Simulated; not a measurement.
# TeH₂ with COS: structure and interaction energy, part 2 of 4

Gaussian basis.

### Step 6. PBE0-D4/def2-TZVPPD

File ab/in.yaml:

```yaml
crystal:
  periodic: [false, false, false]
  atoms:
    - {symbol: Te, position_ang: [0.302191, -0.985707, -1.594663]}
    - {symbol: H, position_ang: [0.982282, -0.292306, -2.936021]}
    - {symbol: H, position_ang: [-0.963135, 0.078473, -1.670565]}
    - {symbol: O, position_ang: [-1.087971, -0.346145, 1.693893]}
    - {symbol: C, position_ang: [-0.208868, 0.322259, 2.027798]}
    - {symbol: S, position_ang: [0.975502, 1.223426, 2.479558]}
basis:
  gaussian: {orbitals: "def2-TZVPPD.json"}
hamiltonian: {xc: pbe0, dispersion: d4}
output: {orbitals: {seedname: orbitals}}
```

File a/in.yaml:

```yaml
crystal:
  periodic: [false, false, false]
  atoms:
    - {symbol: Te, position_ang: [0.302191, -0.985707, -1.594663]}
    - {symbol: H, position_ang: [0.982282, -0.292306, -2.936021]}
    - {symbol: H, position_ang: [-0.963135, 0.078473, -1.670565]}
basis:
  gaussian:
    orbitals: "def2-TZVPPD.json"
    ghost_atoms:
      - {symbol: O, position_ang: [-1.087971, -0.346145, 1.693893]}
      - {symbol: C, position_ang: [-0.208868, 0.322259, 2.027798]}
      - {symbol: S, position_ang: [0.975502, 1.223426, 2.479558]}
hamiltonian: {xc: pbe0, dispersion: d4}
```

File b/in.yaml:

```yaml
crystal:
  periodic: [false, false, false]
  atoms:
    - {symbol: O, position_ang: [-1.087971, -0.346145, 1.693893]}
    - {symbol: C, position_ang: [-0.208868, 0.322259, 2.027798]}
    - {symbol: S, position_ang: [0.975502, 1.223426, 2.479558]}
basis:
  gaussian:
    orbitals: "def2-TZVPPD.json"
    ghost_atoms:
      - {symbol: Te, position_ang: [0.302191, -0.985707, -1.594663]}
      - {symbol: H, position_ang: [0.982282, -0.292306, -2.936021]}
      - {symbol: H, position_ang: [-0.963135, 0.078473, -1.670565]}
hamiltonian: {xc: pbe0, dispersion: d4}
```

One command serves all of them, each in its own folder.

Launch:

```console
$ dft run in.yaml --threads 4 --pin off --events-out ev --progress --plain --max-ram 9574MiB
```

Output in ab, cut to the lines that bear on the results:

```text
Functional definition: PBE0
  name "PBE0"
  cite "Adamo & Barone, J. Chem. Phys. 110, 6158 (1999) doi:10.1063/1.478522"
  cite "Perdew, Burke & Ernzerhof, Phys. Rev. Lett. 77, 3865 (1996) doi:10.1103/PhysRevLett.77.3865"
  parent pbe
[...]
1309 factors; their error is unknown
[...]
mean field -21240.06936613 eV, -780.5581521693 hartree, gradient 4.9e-5 eV, S^2 0.000000; 0 other end points of the search recorded, 0 dependent functions left out
reference -21240.06941459 eV, -780.5581539502 hartree; 28, 28 occupied and 193, 193 virtual orbitals, 1309 factors
Total energy: -21240.17921078 eV, -780.5621888856 hartree
```

a printed, cut to the lines that bear on the results:

```text
[... 5 set-up lines as earlier in the session ...]
[...]
1248 factors; their error is unknown
[...]
mean field -7325.83331442 eV, -269.2194086767 hartree, gradient 1.8e-5 eV, S^2 0.000000; 0 other end points of the search recorded, 0 dependent functions left out
reference -7325.83335036 eV, -269.2194099977 hartree; 13, 13 occupied and 208, 208 virtual orbitals, 1248 factors
Total energy: -7325.85296329 eV, -269.2201307596 hartree
```

Log of b, cut to the lines that bear on the results:

```text
[... 5 set-up lines as earlier in the session ...]
[...]
1148 factors; their error is unknown
[...]
mean field -13914.21978488 eV, -511.3381456974 hartree, gradient 1.2e-5 eV, S^2 0.000000; 0 other end points of the search recorded, 0 dependent functions left out
reference -13914.21982250 eV, -511.3381470798 hartree; 15, 15 occupied and 206, 206 virtual orbitals, 1148 factors
Total energy: -13914.25882320 eV, -511.3395803293 hartree
```

Wall times: 1.2 s (ab), 0.85 s (a), 0.85 s (b) on 4 threads of Intel Xeon 6975P-C, shared host; peak memory 0.53 GiB.

E(ab) − E(a) − E(b) = -6.51 kJ/mol.

Fields of ab:

Orbitals, density, ELF and potential are computed afterwards from the orbital file.

Frontier orbitals at PBE0-D4/def2-TZVPPD, with the share of their density that lies nearest to each atom:

```csv
orbital,energy (eV),lies on
HOMO,-6.58,"Te1 75 %; H2, H3 about 11 % each"
LUMO,-0.95,C5 41 %; S6 33 %; O4 20 %
```

ELF in a plane through or near 4 of the atoms.

Values, 10 rows by 14 columns:
```
0.00 0.00 0.00 0.00 0.00 0.00 0.00 0.00 0.00 0.00 0.00 0.00 0.00 0.00
0.00 0.00 0.00 0.00 0.01 0.01 0.00 0.00 0.08 0.34 0.34 0.11 0.01 0.00
0.00 0.00 0.08 0.42 0.17 0.28 0.20 0.00 0.47 0.86 0.85 0.69 0.25 0.00
0.00 0.05 0.89 1.00 0.75 0.75 0.84 0.02 0.49 0.79 0.44 0.91 0.66 0.03
0.00 0.08 0.88 1.00 0.57 0.51 0.88 0.06 0.37 0.81 0.51 0.79 0.56 0.02
0.00 0.02 0.26 0.56 0.24 0.26 0.59 0.02 0.48 0.26 0.59 0.27 0.09 0.00
0.00 0.01 0.18 0.50 0.58 0.64 0.36 0.04 0.80 0.59 0.50 0.03 0.00 0.00
0.00 0.00 0.05 0.34 0.40 0.36 0.06 0.06 0.79 0.86 0.44 0.01 0.00 0.00
0.00 0.00 0.00 0.02 0.04 0.02 0.00 0.00 0.11 0.18 0.05 0.00 0.00 0.00
0.00 0.00 0.00 0.00 0.00 0.00 0.00 0.00 0.00 0.00 0.00 0.00 0.00 0.00
```
The map spans 11.2 Å across and 7.8 Å up, centred on the molecule. Atoms in the plane (x, y in Å): H2 (-3.0, 0.9), O4 (1.6, -1.2), C5 (2.1, -0.1), S6 (2.6, 1.3).

On the surface of density 0.002 e/bohr³ the electrostatic potential runs from -0.59 to 1.05 V.

### Step 7. B3LYP-D4/def2-TZVPPD

Changes to ab/in.yaml since step 6:

```diff
@@ -11,3 +11,2 @@
   gaussian: {orbitals: "def2-TZVPPD.json"}
-hamiltonian: {xc: pbe0, dispersion: d4}
-output: {orbitals: {seedname: orbitals}}
+hamiltonian: {xc: {name: B3LYP}, dispersion: d4}
```

Changes to a/in.yaml since step 6:

```diff
@@ -13,2 +13,2 @@
       - {symbol: S, position_ang: [0.975502, 1.223426, 2.479558]}
-hamiltonian: {xc: pbe0, dispersion: d4}
+hamiltonian: {xc: {name: B3LYP}, dispersion: d4}
```

Changes to b/in.yaml since step 6:

```diff
@@ -13,2 +13,2 @@
       - {symbol: H, position_ang: [-0.963135, 0.078473, -1.670565]}
-hamiltonian: {xc: pbe0, dispersion: d4}
+hamiltonian: {xc: {name: B3LYP}, dispersion: d4}
```

The same command starts each run, in its folder.

Launch:

```console
$ dft run in.yaml --threads 4 --pin off --events-out ev --progress --plain --max-ram 9574MiB
```

ab printed, cut to the lines that bear on the results:

```text
Functional definition: B3LYP
  name "B3LYP"
  cite "Stephens, Devlin, Chabalowski & Frisch, J. Phys. Chem. 98, 11623 (1994) doi:10.1021/j100096a001"
  cite "Becke, Phys. Rev. A 38, 3098 (1988) doi:10.1103/PhysRevA.38.3098"
  cite "Lee, Yang & Parr, Phys. Rev. B 37, 785 (1988) doi:10.1103/PhysRevB.37.785"
  cite "Vosko, Wilk & Nusair, Can. J. Phys. 58, 1200 (1980) doi:10.1139/p80-159"
[...]
1297 factors; their error is unknown
[...]
mean field -21250.08921998 eV, -780.9263750063 hartree, gradient 5.3e-5 eV, S^2 0.000000; 0 other end points of the search recorded, 0 dependent functions left out
reference -21250.08953011 eV, -780.9263864034 hartree; 28, 28 occupied and 193, 193 virtual orbitals, 1297 factors
Total energy: -21250.29181151 eV, -780.9338201079 hartree
```

a printed, cut to the lines that bear on the results:

```text
[... 6 set-up lines as earlier in the session ...]
[...]
1248 factors; their error is unknown
[...]
mean field -7328.20425100 eV, -269.3065389892 hartree, gradient 1.7e-5 eV, S^2 0.000000; 0 other end points of the search recorded, 0 dependent functions left out
reference -7328.20448901 eV, -269.3065477355 hartree; 13, 13 occupied and 208, 208 virtual orbitals, 1248 factors
Total energy: -7328.24403774 eV, -269.3080011247 hartree
```

Log of b, cut to the lines that bear on the results:

```text
[... 6 set-up lines as earlier in the session ...]
[...]
1136 factors; their error is unknown
[...]
mean field -13921.89604270 eV, -511.6202429693 hartree, gradient 1.8e-5 eV, S^2 0.000000; 0 other end points of the search recorded, 0 dependent functions left out
reference -13921.89628014 eV, -511.6202516951 hartree; 15, 15 occupied and 206, 206 virtual orbitals, 1136 factors
Total energy: -13921.97421499 eV, -511.6231157479 hartree
```

Times: 1.3 s (ab), 0.95 s (a), 0.9 s (b) on 4 threads of Intel Xeon 6975P-C, shared host.

E(ab) − E(a) − E(b) = -7.10 kJ/mol.

### Step 8. wB97X-V/def2-TZVPPD

Each input of step 7 (ab, a, b) changes in the same lines:

```diff
-hamiltonian: {xc: {name: B3LYP}, dispersion: d4}
+hamiltonian: {xc: {name: wB97X-V}}
```

The same command starts each run, in its folder.

Launch:

```console
$ dft run in.yaml --threads 4 --pin off --events-out ev --progress --plain --max-ram 9574MiB
```

Output in ab, cut to the lines that bear on the results:

```text
Functional definition: wB97X-V
  name "wB97X-V"
  cite "Mardirossian & Head-Gordon, Phys. Chem. Chem. Phys. 16, 9904 (2014) doi:10.1039/C3CP54374A"
  cite "Becke, J. Chem. Phys. 107, 8554 (1997) doi:10.1063/1.475007"
  cite "Vydrov & Van Voorhis, J. Chem. Phys. 133, 244103 (2010) doi:10.1063/1.3521275"
[...]
      + integral(e_c_pw_opposite_spin*poly(b97_u_opposite, cos0, cos1)) + vv10(b, c)
1289 factors; their error is unknown
322 factors; integrals over basis functions are off by at most 6.2e-5 eV
[...]
mean field -21243.80720850 eV, -780.6955153426 hartree, gradient 2.6e-5 eV, S^2 0.000000; 0 other end points of the search recorded, 0 dependent functions left out
reference -21243.80720550 eV, -780.6955152323 hartree; 28, 28 occupied and 193, 193 virtual orbitals, 1289 factors
Total energy: -21243.80720550 eV, -780.6955152323 hartree
```

Output in a, cut to the lines that bear on the results:

```text
[... 5 set-up lines as earlier in the session ...]
[...]
      + integral(e_c_pw_opposite_spin*poly(b97_u_opposite, cos0, cos1)) + vv10(b, c)
1245 factors; their error is unknown
316 factors; integrals over basis functions are off by at most 6.3e-5 eV
[...]
mean field -7325.16288626 eV, -269.1947708963 hartree, gradient 8.4e-6 eV, S^2 0.000000; 0 other end points of the search recorded, 0 dependent functions left out
reference -7325.16288409 eV, -269.1947708167 hartree; 13, 13 occupied and 208, 208 virtual orbitals, 1245 factors
Total energy: -7325.16288409 eV, -269.1947708167 hartree
```

Log of b, cut to the lines that bear on the results:

```text
[... 5 set-up lines as earlier in the session ...]
[...]
      + integral(e_c_pw_opposite_spin*poly(b97_u_opposite, cos0, cos1)) + vv10(b, c)
1131 factors; their error is unknown
284 factors; integrals over basis functions are off by at most 4.2e-5 eV
[...]
mean field -13918.58712636 eV, -511.4986425364 hartree, gradient 7.5e-5 eV, S^2 0.000000; 0 other end points of the search recorded, 0 dependent functions left out
reference -13918.58712397 eV, -511.4986424485 hartree; 15, 15 occupied and 206, 206 virtual orbitals, 1131 factors
Total energy: -13918.58712397 eV, -511.4986424485 hartree
```

Wall times: 2.8 s (ab), 2.2 s (a), 2 s (b) on 4 threads of Intel Xeon 6975P-C, shared host; peak memory 0.57 GiB.

Interaction energy, ab − a − b: -5.52 kJ/mol.

### Step 9. wB97M-V/def2-TZVPPD

The same edit goes into each in.yaml of step 8 (ab, a, b):

```diff
-hamiltonian: {xc: {name: wB97X-V}}
+hamiltonian: {xc: {name: wB97M-V}}
```

One command serves all of them, each in its own folder.

Launch:

```console
$ dft run in.yaml --threads 4 --pin off --events-out ev --progress --plain --max-ram 9574MiB
```

ab printed, cut to the lines that bear on the results:

```text
Functional definition: wB97M-V
  name "wB97M-V"
  cite "Mardirossian & Head-Gordon, J. Chem. Phys. 144, 214110 (2016) doi:10.1063/1.4952647"
[... 2 set-up lines as earlier in the session ...]
  # Of w^i u^j: cxij and so on, Table III.
[...]
  gx(w, u) = 1 - cx + cx01*u + cx10*w
[...]
      + integral(e_c_pw_mod_opposite_spin*gos(b97_w_opposite, b97_u_opposite)) + vv10(b, c)
1268 factors; their error is unknown
322 factors; integrals over basis functions are off by at most 6.2e-5 eV
[...]
mean field -21244.70866842 eV, -780.7286433839 hartree, gradient 5.8e-5 eV, S^2 0.000000; 0 other end points of the search recorded, 0 dependent functions left out
reference -21244.70875189 eV, -780.7286464512 hartree; 28, 28 occupied and 193, 193 virtual orbitals, 1268 factors
Total energy: -21244.70875189 eV, -780.7286464512 hartree
```

Output in a, cut to the lines that bear on the results:

```text
[... 5 set-up lines as earlier in the session ...]
  # Of w^i u^j: cxij and so on, Table III.
[...]
  gx(w, u) = 1 - cx + cx01*u + cx10*w
[...]
      + integral(e_c_pw_mod_opposite_spin*gos(b97_w_opposite, b97_u_opposite)) + vv10(b, c)
1245 factors; their error is unknown
316 factors; integrals over basis functions are off by at most 6.3e-5 eV
[...]
mean field -7324.57228076 eV, -269.1730665445 hartree, gradient 3.6e-5 eV, S^2 0.000000; 0 other end points of the search recorded, 0 dependent functions left out
reference -7324.57234268 eV, -269.1730688201 hartree; 13, 13 occupied and 208, 208 virtual orbitals, 1245 factors
Total energy: -7324.57234268 eV, -269.1730688201 hartree
```

Log of b, cut to the lines that bear on the results:

```text
[... 5 set-up lines as earlier in the session ...]
  # Of w^i u^j: cxij and so on, Table III.
[...]
  gx(w, u) = 1 - cx + cx01*u + cx10*w
[...]
      + integral(e_c_pw_mod_opposite_spin*gos(b97_w_opposite, b97_u_opposite)) + vv10(b, c)
1110 factors; their error is unknown
284 factors; integrals over basis functions are off by at most 4.2e-5 eV
[...]
mean field -13920.07843222 eV, -511.5534470160 hartree, gradient 6.1e-5 eV, S^2 0.000000; 0 other end points of the search recorded, 0 dependent functions left out
reference -13920.07849684 eV, -511.5534493906 hartree; 15, 15 occupied and 206, 206 virtual orbitals, 1110 factors
Total energy: -13920.07849684 eV, -511.5534493906 hartree
```

Wall times: 3.2 s (ab), 2.2 s (a), 2.3 s (b) on 4 threads of Intel Xeon 6975P-C, shared host; peak memory 0.59 GiB.

Interaction energy, ab − a − b: -5.59 kJ/mol.

### Step 10. B2PLYP/def2-TZVPPD

The same edit goes into each in.yaml of step 9 (ab, a, b):

```diff
-hamiltonian: {xc: {name: wB97M-V}}
+hamiltonian: {xc: {name: B2PLYP}}
```

One command serves all of them, each in its own folder.

Launch:

```console
$ dft run in.yaml --threads 4 --pin off --events-out ev --progress --plain --max-ram 9574MiB
```

Output in ab, cut to the lines that bear on the results:

```text
Functional definition: B2PLYP
  name "B2PLYP"
  cite "Grimme, J. Chem. Phys. 124, 034108 (2006) doi:10.1063/1.2148954"
[... 2 set-up lines as earlier in the session ...]
[...]
1487 factors; integrals over basis functions are off by at most 7.2e-4 eV
[...]
mean field -21227.65599378 eV, -780.1019691495 hartree, gradient 7.7e-6 eV, S^2 0.000000; 0 other end points of the search recorded, 0 dependent functions left out
11 core orbitals not correlated: weight in the atoms' cores, before any rotation towards them, 1.000 or more for the frozen orbitals, at most 0.000 for the correlated occupied ones
reference -21227.65618584 eV, -780.1019762076 hartree; 17, 17 occupied and 193, 193 virtual orbitals, 1487 factors
second order -33.82894484 eV of doubles, -0.00000000 eV of singles
Total energy: -21236.79000095 eV, -780.4376377217 hartree
```

Output in a, cut to the lines that bear on the results:

```text
[... 5 set-up lines as earlier in the session ...]
[...]
1491 factors; integrals over basis functions are off by at most 8.8e-4 eV
[...]
mean field -7316.64536419 eV, -268.8817577335 hartree, gradient 2.8e-6 eV, S^2 0.000000; 0 other end points of the search recorded, 0 dependent functions left out
4 core orbitals not correlated: weight in the atoms' cores, before any rotation towards them, 1.000 or more for the frozen orbitals, at most 0.000 for the correlated occupied ones
reference -7316.64551133 eV, -268.8817631409 hartree; 9, 9 occupied and 208, 208 virtual orbitals, 1491 factors
second order -15.18203452 eV of doubles, -0.00000000 eV of singles
Total energy: -7320.74466065 eV, -269.0324040999 hartree
```

b printed, cut to the lines that bear on the results:

```text
[... 5 set-up lines as earlier in the session ...]
[...]
1317 factors; integrals over basis functions are off by at most 7.7e-4 eV
[...]
mean field -13911.02174795 eV, -511.2206200079 hartree, gradient 2.4e-6 eV, S^2 0.000000; 0 other end points of the search recorded, 0 dependent functions left out
7 core orbitals not correlated: weight in the atoms' cores, before any rotation towards them, 1.000 or more for the frozen orbitals, at most 0.000 for the correlated occupied ones
reference -13911.02189312 eV, -511.2206253429 hartree; 8, 8 occupied and 206, 206 virtual orbitals, 1317 factors
second order -18.53468388 eV of doubles, -0.00000000 eV of singles
Total energy: -13916.02625777 eV, -511.4045323516 hartree
```

They took 2.4 s (ab), 1.8 s (a), 1.6 s (b) on 4 threads of Intel Xeon 6975P-C, shared host; peak memory 0.58 GiB.

Interaction energy, ab − a − b: -1.84 kJ/mol.

### Step 11. BLYP-D4/def2-TZVPPD

Each input of step 10 (ab, a, b) changes in the same lines:

```diff
-hamiltonian: {xc: {name: B2PLYP}}
+hamiltonian: {xc: {name: BLYP}, dispersion: d4}
```

The same command starts each run, in its folder.

Launch:

```console
$ dft run in.yaml --threads 4 --pin off --events-out ev --progress --plain --max-ram 9574MiB
```

ab printed, cut to the lines that bear on the results:

```text
Functional definition: BLYP
  name "BLYP"
[... 2 set-up lines as earlier in the session ...]
[...]
1243 factors; their error is unknown
[...]
mean field -21245.34607183 eV, -780.7520675268 hartree, gradient 7.7e-5 eV, S^2 0.000000; 0 other end points of the search recorded, 0 dependent functions left out
reference -21245.34648702 eV, -780.7520827851 hartree; 28, 28 occupied and 193, 193 virtual orbitals, 1243 factors
Total energy: -21245.61160524 eV, -780.7618256998 hartree
```

a printed, cut to the lines that bear on the results:

```text
[... 4 set-up lines as earlier in the session ...]
[...]
1220 factors; their error is unknown
[...]
mean field -7324.13116358 eV, -269.1568557870 hartree, gradient 5.8e-5 eV, S^2 0.000000; 0 other end points of the search recorded, 0 dependent functions left out
reference -7324.13149057 eV, -269.1568678038 hartree; 13, 13 occupied and 208, 208 virtual orbitals, 1220 factors
Total energy: -7324.18678665 eV, -269.1588998971 hartree
```

Output in b, cut to the lines that bear on the results:

```text
[... 4 set-up lines as earlier in the session ...]
[...]
1110 factors; their error is unknown
[...]
mean field -13921.24428521 eV, -511.5962913232 hartree, gradient 2.1e-5 eV, S^2 0.000000; 0 other end points of the search recorded, 0 dependent functions left out
reference -13921.24460504 eV, -511.5963030767 hartree; 15, 15 occupied and 206, 206 virtual orbitals, 1110 factors
Total energy: -13921.35326372 eV, -511.6002962096 hartree
```

Times: 1 s (ab), 0.8 s (a), 0.8 s (b) on 4 threads of Intel Xeon 6975P-C, shared host.

Interaction energy, ab − a − b: -6.90 kJ/mol.

### Step 12. revPBE-D4/def2-TZVPPD

The same edit goes into each in.yaml of step 11 (ab, a, b):

```diff
-hamiltonian: {xc: {name: BLYP}, dispersion: d4}
+hamiltonian: {xc: {name: revPBE}, dispersion: d4}
```

One command serves all of them, each in its own folder.

Launch:

```console
$ dft run in.yaml --threads 4 --pin off --events-out ev --progress --plain --max-ram 9574MiB
```

Output in ab, cut to the lines that bear on the results:

```text
Functional definition: revPBE
  name "revPBE"
  cite "Zhang & Yang, Phys. Rev. Lett. 80, 890 (1998) doi:10.1103/PhysRevLett.80.890"
[... 1 set-up line as earlier in the session ...]
[...]
1243 factors; their error is unknown
[...]
mean field -21245.70254223 eV, -780.7651675726 hartree, gradient 8.7e-5 eV, S^2 0.000000; 0 other end points of the search recorded, 0 dependent functions left out
reference -21245.70263054 eV, -780.7651708177 hartree; 28, 28 occupied and 193, 193 virtual orbitals, 1243 factors
Total energy: -21246.03396999 eV, -780.7773473181 hartree
```

Log of a, cut to the lines that bear on the results:

```text
[... 4 set-up lines as earlier in the session ...]
[...]
1220 factors; their error is unknown
[...]
mean field -7326.89692749 eV, -269.2584957360 hartree, gradient 5.7e-5 eV, S^2 0.000000; 0 other end points of the search recorded, 0 dependent functions left out
reference -7326.89699639 eV, -269.2584982681 hartree; 13, 13 occupied and 208, 208 virtual orbitals, 1220 factors
Total energy: -7326.97649882 eV, -269.2614199285 hartree
```

Output in b, cut to the lines that bear on the results:

```text
[... 4 set-up lines as earlier in the session ...]
[...]
1110 factors; their error is unknown
[...]
mean field -13918.83306267 eV, -511.5076805294 hartree, gradient 4.6e-5 eV, S^2 0.000000; 0 other end points of the search recorded, 0 dependent functions left out
reference -13918.83312927 eV, -511.5076829766 hartree; 15, 15 occupied and 206, 206 virtual orbitals, 1110 factors
Total energy: -13918.98833470 eV, -511.5133866712 hartree
```

They took 0.95 s (ab), 0.65 s (a), 0.65 s (b) on 4 threads of Intel Xeon 6975P-C, shared host.

E(ab) − E(a) − E(b) = -6.67 kJ/mol.

(Continued in part 3 of 4.)
